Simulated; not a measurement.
## Molecular dynamics of Tl6SeI4

input.yaml

```yaml
crystal:
  lattice:
    - [9.26978, 0.0, 0.0]
    - [0.0, 9.26978, 0.0]
    - [0.0, 0.0, 9.77175]
  atoms:
    - { symbol: Tl, position: [0.5, 0.5, 0.3054] }
    - { symbol: Tl, position: [0.0, 0.0, 0.1946] }
    - { symbol: Tl, position: [0.5, 0.5, 0.6946] }
    - { symbol: Tl, position: [0.0, 0.0, 0.8054] }
    - { symbol: Tl, position: [0.3905, 0.183, 0.0] }
    - { symbol: Tl, position: [0.817, 0.3905, 0.0] }
    - { symbol: Tl, position: [0.6095, 0.817, 0.0] }
    - { symbol: Tl, position: [0.183, 0.6095, 0.0] }
    - { symbol: Tl, position: [0.8905, 0.317, 0.5] }
    - { symbol: Tl, position: [0.317, 0.1095, 0.5] }
    - { symbol: Tl, position: [0.1095, 0.683, 0.5] }
    - { symbol: Tl, position: [0.683, 0.8905, 0.5] }
    - { symbol: Se, position: [0.5, 0.5, 0.0] }
    - { symbol: Se, position: [0.0, 0.0, 0.5] }
    - { symbol: I, position: [0.163, 0.337, 0.25] }
    - { symbol: I, position: [0.663, 0.163, 0.25] }
    - { symbol: I, position: [0.837, 0.663, 0.25] }
    - { symbol: I, position: [0.337, 0.837, 0.25] }
    - { symbol: I, position: [0.837, 0.663, 0.75] }
    - { symbol: I, position: [0.337, 0.837, 0.75] }
    - { symbol: I, position: [0.163, 0.337, 0.75] }
    - { symbol: I, position: [0.663, 0.163, 0.75] }
basis:
  ecutwfc: 420.0
kpoints:
  mp_grid: { grid: [1, 1, 1] }
hamiltonian:
  xc: lda
scf:
  occupations: { method: fermi_dirac, width: 0.05 }
  lower_state_search: "off"
md:
  timestep: 3
  n_steps: 400
  ensemble: nve
  temperature: 2400.0
  initial_velocities: maxwell_boltzmann
  seed: 804772
```

Command:

```bash
$ dft run input.yaml --threads 2 --pin off --max-ram 5120MiB --backend cpu --events-out ev --progress --plain --runs-dir out
```

It starts from an unrelaxed structure (largest force component 0.44 eV/Å).

Output, in part (step lines):

```
md step     0: t =     0.00 fs  T =  2400.0 K  F+E_penalty+E_count = -203378.70729887 eV  E_kin = 6.514704 eV  conserved = -203372.19259493 eV  (9 SCF iters)
md step     1: t =     3.00 fs  T =  2403.9 K  F+E_penalty+E_count = -203378.71778249 eV  E_kin = 6.525164 eV  conserved = -203372.19261807 eV  (8 SCF iters)
md step     2: t =     6.00 fs  T =  2406.1 K  F+E_penalty+E_count = -203378.72399882 eV  E_kin = 6.531348 eV  conserved = -203372.19265061 eV  (8 SCF iters)
md step     3: t =     9.00 fs  T =  2406.7 K  F+E_penalty+E_count = -203378.72555876 eV  E_kin = 6.532867 eV  conserved = -203372.19269154 eV  (8 SCF iters)
md step     4: t =    12.00 fs  T =  2405.4 K  F+E_penalty+E_count = -203378.72197772 eV  E_kin = 6.529238 eV  conserved = -203372.19273994 eV  (8 SCF iters)
md step     5: t =    15.00 fs  T =  2401.9 K  F+E_penalty+E_count = -203378.71268862 eV  E_kin = 6.519895 eV  conserved = -203372.19279398 eV  (3 SCF iters)
md step     6: t =    18.00 fs  T =  2396.1 K  F+E_penalty+E_count = -203378.69705708 eV  E_kin = 6.504204 eV  conserved = -203372.19285276 eV  (3 SCF iters)
md step     7: t =    21.00 fs  T =  2387.8 K  F+E_penalty+E_count = -203378.67439873 eV  E_kin = 6.481483 eV  conserved = -203372.19291577 eV  (3 SCF iters)
[... lines left out ...]
md step   400: t =  1200.00 fs  T =  1828.3 K  F+E_penalty+E_count = -203377.15589667 eV  E_kin = 4.962941 eV  conserved = -203372.19295595 eV  (9 SCF iters)
```

The steps, from the saved trajectory:

```
time (fs)  T (K)  potential energy less start (eV)  conserved less start (meV/atom)
        0   2400                             0.000                             0.00
       39   2269                             0.356                            -0.03
       78   1548                             2.313                             0.00
      117   1094                             3.544                             0.02
      156   1380                             2.770                            -0.01
      195   1695                             1.913                            -0.03
      234   1648                             2.040                            -0.01
      273   1502                             2.437                             0.02
      312   1583                             2.216                            -0.04
      351   1215                             3.218                             0.02
      390   1200                             3.256                            -0.02
      429   1300                             2.985                             0.01
      468   1543                             2.325                            -0.01
      507   1777                             1.690                             0.00
      546   1919                             1.306                            -0.01
      585   1758                             1.742                            -0.03
      624   1329                             2.908                             0.04
      663   1531                             2.358                            -0.01
      702   1769                             1.713                            -0.04
      741   1574                             2.242                             0.00
      780   1474                             2.512                            -0.02
      819   1401                             2.713                             0.02
      858   1650                             2.034                            -0.06
      897   1283                             3.033                             0.01
      936   1110                             3.502                             0.02
      975   1395                             2.726                            -0.01
     1014   1547                             2.315                            -0.05
     1053   1424                             2.648                            -0.01
     1092   1392                             2.737                            -0.01
     1131   1381                             2.766                             0.02
     1170   1718                             1.851                            -0.02
```

All steps were run. The conserved energy stayed within 0.068 meV per atom of its start (net change -0.016 meV per atom), so the integration is sound. A run of 1.2 ps of so small a system gives no equilibrium averages. Limits of this set-up: coarse k mesh.

Mean squared displacements from the first frame to the last, about the centre of mass: Tl 1.90 Å², Se 2.94 Å², I 1.02 Å².

Last frame:

```xyz
22
Lattice="9.2698 0.0000 0.0000 0.0000 9.2698 0.0000 0.0000 0.0000 9.7718" Properties=species:S:1:pos:R:3
Tl 3.415 5.473 3.828
Tl 1.046 0.246 1.169
Tl 4.243 3.747 7.002
Tl -1.014 -0.609 8.442
Tl 4.450 0.812 -0.104
Tl 7.838 3.576 0.530
Tl 5.219 6.390 0.085
Tl 2.057 5.287 -0.532
Tl 6.345 3.923 4.811
Tl 2.256 2.556 5.047
Tl 1.111 7.925 4.982
Tl 7.346 7.726 4.501
Se 5.325 4.420 2.054
Se -0.135 1.054 4.779
I 1.975 3.275 1.830
I 6.987 1.080 1.830
I 8.658 6.756 1.737
I 3.933 7.894 2.079
I 8.128 5.549 7.206
I 2.742 7.993 7.409
I 1.667 1.985 8.155
I 5.923 0.890 6.543
```

Run time: 7.3 min on 2 threads of AMD EPYC 9R45 96-Core Processor (Zen 5) (shared host), peak memory 0.96 GiB.
